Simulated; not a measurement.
# NiO2 (R-3m): notebook, part 2 of 2

The steps go on from the part before.

**7. Single point, LDA, collinear spin, ferromagnetic start, 16.15 Å³/atom (volume scaled by 1.02)**

Input file input.yaml:

```yaml
crystal:
  lattice:
    - [1.41141479, 0.8148807089, 7.0204834845]
    - [-1.41141479, 0.8148807089, 7.0204834845]
    - [0.0, -1.6297614178, 7.0204834845]
  atoms:
    - { symbol: Ni, position: [0.0, 0.0, 0.0], spin: 1.0 }
    - { symbol: O, position: [0.378789, 0.378789, 0.378789] }
    - { symbol: O, position: [0.621211, 0.621211, 0.621211] }
hamiltonian:
  xc: lda
  pseudopotentials: { kind: paw }
magnetization:
  spin_polarized: true
kpoints:
  mp_grid: { grid: [11, 11, 11] }
scf:
  occupations: { method: fermi_dirac, width: 0.05 }
output:
  forces: true
  stress: true
  eigenvalues: true
```

Run with:

```
$ dft run input.yaml --threads 2 --pin off --max-ram 5632MiB --backend cpu --events-out ev --progress --plain --runs-dir out
```

Run time: 18 s. Hardware: 2 threads of AMD EPYC 7R43 (Zen 3), shared host; peak memory 0.52 GiB.

The run converged. Its results:

```yaml
Free_energy: -6880.8396 eV
Pressure: -10.0 GPa
Largest_force: 1.214 eV/Å
Band_gap_on_the_k_mesh: 1.16 eV, indirect (least direct gap 1.42 eV)
Net_moment: 0.00 μB per cell
Absolute_moment: 0.00 μB per cell
```

Caveat: odd divisions of the mesh miss points on the zone boundary, where band edges often lie, so the gap on the mesh can be too wide; the pressure holds a Pulay correction of +0.8 GPa for the finite cutoff; the PAW data sets come from PBE, with cores solved anew for the run's functional, which leaves a small shift of forces and pressure; forces of over 1 eV/Å show positions far from the minimum, so gaps and moduli don't describe the material at rest; the starting moments weren't kept.

**8. Single point, LDA, collinear spin, ferromagnetic start, 16.47 Å³/atom (volume scaled by 1.04)**

input.yaml, as its differences from that of step 7:

```diff
@@ -2,5 +2,5 @@
   lattice:
-    - [1.41141479, 0.8148807089, 7.0204834845]
-    - [-1.41141479, 0.8148807089, 7.0204834845]
-    - [0.0, -1.6297614178, 7.0204834845]
+    - [1.4205800779, 0.8201722904, 7.066072317]
+    - [-1.4205800779, 0.8201722904, 7.066072317]
+    - [0.0, -1.6403445807, 7.066072317]
   atoms:
```

Run with:

```
$ dft run input.yaml --threads 2 --pin off --max-ram 5632MiB --backend cpu --events-out ev --progress --plain --runs-dir out
```

Run time: 20 s. Hardware: 2 threads of AMD EPYC 7R43 (Zen 3), shared host; peak memory 0.52 GiB.

The run converged. Its results:

```yaml
Free_energy: -6880.7748 eV
Pressure: -11.8 GPa
Largest_force: 1.432 eV/Å
Band_gap_on_the_k_mesh: 1.13 eV, indirect (least direct gap 1.38 eV)
Net_moment: 0.00 μB per cell
Absolute_moment: 0.00 μB per cell
```

Caveat: odd divisions of the mesh miss points on the zone boundary, where band edges often lie, so the gap on the mesh can be too wide; the pressure holds a Pulay correction of +0.8 GPa for the finite cutoff; the PAW data sets come from PBE, with cores solved anew for the run's functional, which leaves a small shift of forces and pressure; forces of over 1 eV/Å show positions far from the minimum, so gaps and moduli don't describe the material at rest; the starting moments weren't kept.

**9. Single point, LDA, collinear spin, ferromagnetic start, 16.78 Å³/atom (volume scaled by 1.06)**

input.yaml, as its differences from that of step 8:

```diff
@@ -2,5 +2,5 @@
   lattice:
-    - [1.4205800779, 0.8201722904, 7.066072317]
-    - [-1.4205800779, 0.8201722904, 7.066072317]
-    - [0.0, -1.6403445807, 7.066072317]
+    - [1.4296286026, 0.8253964585, 7.1110803605]
+    - [-1.4296286026, 0.8253964585, 7.1110803605]
+    - [0.0, -1.6507929171, 7.1110803605]
   atoms:
```

Potentials or basis: built-in PAW.

Run with:

```
$ dft run input.yaml --threads 2 --pin off --max-ram 5632MiB --backend cpu --events-out ev --progress --plain --runs-dir out
```

Run time: 18 s. Hardware: 2 threads of AMD EPYC 7R43 (Zen 3), shared host; peak memory 0.52 GiB.

The run converged. Its results:

| Quantity | Value |
| --- | --- |
| Free energy | -6880.6996 eV |
| Pressure | -13.5 GPa |
| Largest force | 1.633 eV/Å |
| Band gap on the k mesh | 1.10 eV, indirect (least direct gap 1.34 eV) |
| Net moment | 0.00 μB per cell |
| Absolute moment | 0.00 μB per cell |

Caveat: odd divisions of the mesh miss points on the zone boundary, where band edges often lie, so the gap on the mesh can be too wide; the pressure holds a Pulay correction of +0.7 GPa for the finite cutoff; the PAW data sets come from PBE, with cores solved anew for the run's functional, which leaves a small shift of forces and pressure; forces of over 1 eV/Å show positions far from the minimum, so gaps and moduli don't describe the material at rest; the starting moments weren't kept.

**10. Equation of state, LDA, collinear spin, ferromagnetic start**

Potentials or basis: built-in PAW.

This step only gathers the single runs of the series.

What came out:

```
Equilibrium volume                        : 14.88 Å³/atom (rough: see the caveat)
Bulk modulus at fixed shape and positions : 147 GPa (rough)
```

Energy against volume, from the lowest point:
| volume (Å³/atom) | energy (meV/atom) |
| --- | --- |
| 14.882 | 0.00 |
| 15.199 | 3.02 |
| 15.516 | 11.54 |
| 15.832 | 24.93 |
| 16.149 | 42.69 |
| 16.466 | 64.29 |
| 16.782 | 89.35 |

Caveat: the minimum lies near or beyond the end of the volumes run; the cell was scaled at fixed shape and fractional positions, which overstates the stiffness of a crystal with free parameters, most of all of layers and chains.

**11. Band structure, r2SCAN, collinear spin, ferromagnetic start**

Input file input.yaml:

```yaml
crystal:
  lattice:
    - [1.4021288975, 0.8095194964, 6.9742947559]
    - [-1.4021288975, 0.8095194964, 6.9742947559]
    - [0.0, -1.6190389928, 6.9742947559]
  atoms:
    - { symbol: Ni, position: [0.0, 0.0, 0.0], spin: 1.0 }
    - { symbol: O, position: [0.378789, 0.378789, 0.378789] }
    - { symbol: O, position: [0.621211, 0.621211, 0.621211] }
hamiltonian:
  xc: r2scan
  pseudopotentials: { kind: paw }
magnetization:
  spin_polarized: true
kpoints:
  mp_grid: { grid: [11, 11, 11] }
  band_path:
    path:
      - [[0.0, 0.0, 0.0], [0.5, 0.0, 0.0], [0.5, 0.175648454, -0.175648454]]
      - [[0.824351546, 0.5, 0.175648454], [0.5, 0.5, 0.5], [0.0, 0.0, 0.0], [0.337824227, 0.0, -0.337824227]]
      - [[0.662175773, 0.337824227, 0.0], [0.5, 0.5, 0.0], [0.662175773, 0.662175773, 0.175648454], [0.5, 0.5, 0.5]]
      - [[0.5, 0.0, 0.0], [0.824351546, 0.337824227, 0.337824227]]
    npoints: 14
scf:
  occupations: { method: fermi_dirac, width: 0.05 }
  n_extra_bands: 7
output:
  forces: true
  stress: true
  eigenvalues: true
  fatbands: false
```

Run with:

```
$ dft run input.yaml --threads 2 --pin off --max-ram 5632MiB --backend cpu --events-out ev --progress --plain --runs-dir out
```

Wall time 71 s (2 threads of AMD EPYC 7R43 (Zen 3), shared host); peak memory 0.73 GiB.

The run converged. Its results:

```
Free energy             : -6979.8567 eV
Pressure                : -4.3 GPa
Largest force           : 0.466 eV/Å
Band gap on the k mesh  : 1.77 eV, indirect (least direct gap 2.02 eV)
Band gap along the path : 1.77 eV, indirect (least direct gap 1.99 eV)
Net moment              : 0.00 μB per cell
Absolute moment         : 0.00 μB per cell
```

Forces on the atoms (eV/Å):
```
Ni   0.000  0.000  0.000
O    0.000  0.000 -0.466
O    0.000  0.000  0.466
```

Stress tensor (GPa, compression positive):
```
-4.95  0.00  0.00
 0.00 -4.95  0.00
 0.00  0.00 -3.02
```

Levels at the corners of the path, in eV from the valence-band top:
Spin up:
| point | band 12 | band 13 | band 14 | band 15 | band 16 | band 17 | band 18 | band 19 |
| --- | --- | --- | --- | --- | --- | --- | --- | --- |
| Γ | -0.93 | -0.63 | -0.63 | -0.14 | 2.88 | 2.88 | 8.06 | 11.55 |
| L | -1.76 | -1.53 | -1.44 | -0.93 | 2.22 | 2.78 | 13.32 | 13.74 |
| B1 | -2.40 | -1.80 | -0.72 | -0.64 | 2.14 | 2.16 | 15.27 | 15.67 |
| B | -2.40 | -1.80 | -0.72 | -0.64 | 2.14 | 2.16 | 15.27 | 15.67 |
| Z | -0.97 | -0.63 | -0.63 | -0.13 | 2.88 | 2.88 | 8.86 | 9.61 |
| Γ | -0.93 | -0.63 | -0.63 | -0.14 | 2.88 | 2.88 | 8.06 | 11.55 |
| X | -2.40 | -1.80 | -0.70 | -0.66 | 2.14 | 2.15 | 15.39 | 15.61 |
| Q | -2.40 | -1.80 | -0.70 | -0.66 | 2.14 | 2.15 | 15.39 | 15.61 |
| F | -1.76 | -1.53 | -1.43 | -0.93 | 2.21 | 2.78 | 13.51 | 14.06 |
| P1 | -1.74 | -1.55 | -1.41 | -0.93 | 2.21 | 2.78 | 13.27 | 14.17 |
| Z | -0.97 | -0.63 | -0.63 | -0.13 | 2.88 | 2.88 | 8.86 | 9.61 |
| L | -1.76 | -1.53 | -1.44 | -0.93 | 2.22 | 2.78 | 13.32 | 13.74 |
| P | -1.74 | -1.55 | -1.41 | -0.93 | 2.21 | 2.78 | 13.27 | 14.17 |
Spin down:
```csv
point,band 11,band 12,band 13,band 14,band 15,band 16,band 17,band 18,band 19,band 20
Γ,-2.05,-0.93,-0.63,-0.63,-0.14,2.88,2.88,8.06,11.55,11.67
L,-2.30,-1.76,-1.53,-1.44,-0.93,2.22,2.78,13.32,13.74,14.73
B1,-3.03,-2.40,-1.80,-0.72,-0.64,2.14,2.16,15.27,15.67,16.25
B,-3.03,-2.40,-1.80,-0.72,-0.64,2.14,2.16,15.27,15.67,16.25
Z,-2.05,-0.97,-0.63,-0.63,-0.13,2.88,2.88,8.86,9.61,12.59
Γ,-2.05,-0.93,-0.63,-0.63,-0.14,2.88,2.88,8.06,11.55,11.67
X,-3.03,-2.40,-1.80,-0.70,-0.66,2.14,2.15,15.39,15.61,16.25
Q,-3.03,-2.40,-1.80,-0.70,-0.66,2.14,2.15,15.39,15.61,16.25
F,-2.30,-1.76,-1.53,-1.43,-0.93,2.21,2.78,13.51,14.06,14.31
P1,-2.31,-1.74,-1.55,-1.41,-0.93,2.21,2.78,13.27,14.17,14.41
Z,-2.05,-0.97,-0.63,-0.63,-0.13,2.88,2.88,8.86,9.61,12.59
L,-2.30,-1.76,-1.53,-1.44,-0.93,2.22,2.78,13.32,13.74,14.73
P,-2.31,-1.74,-1.55,-1.41,-0.93,2.21,2.78,13.27,14.17,14.41
```

Caveat: the magnetic or orbital state may not be the lowest; the PAW data sets come from PBE, with cores solved anew for the run's functional, which leaves a small shift of forces and pressure; the starting moments weren't kept. r2SCAN opens gaps a little over a GGA but as a rule still falls short of measured ones.

**12. Summary**

```tsv
task	level	cutoff (eV)	points for each segment of the path	gap on the mesh (eV)	pressure (GPa)	moment (μB)	largest force (eV/Å)
band structure	LDA	420	14	1.19	-7.9	0.00	0.98
equation of state	LDA	420	-	-	-	-	-
band structure	r2SCAN	500	14	1.77	-4.3	0.00	0.47
```

Alike in all rows: potentials or basis built-in PAW; spin collinear, ferromagnetic start; cell as given; k mesh 11 × 11 × 11; smearing fermi-dirac 0.05 eV.

Caveats: the PAW data sets come from PBE, with cores solved anew for the run's functional, which leaves a small shift of forces and pressure (some runs); the starting moments weren't kept (some runs); the minimum lies near or beyond the end of the volumes run (some runs); the cell was scaled at fixed shape and fractional positions, which overstates the stiffness of a crystal with free parameters, most of all of layers and chains (some runs); the magnetic or orbital state may not be the lowest (some runs).

Total energies depend on the potentials used, so only differences within one code and one set of settings carry meaning.
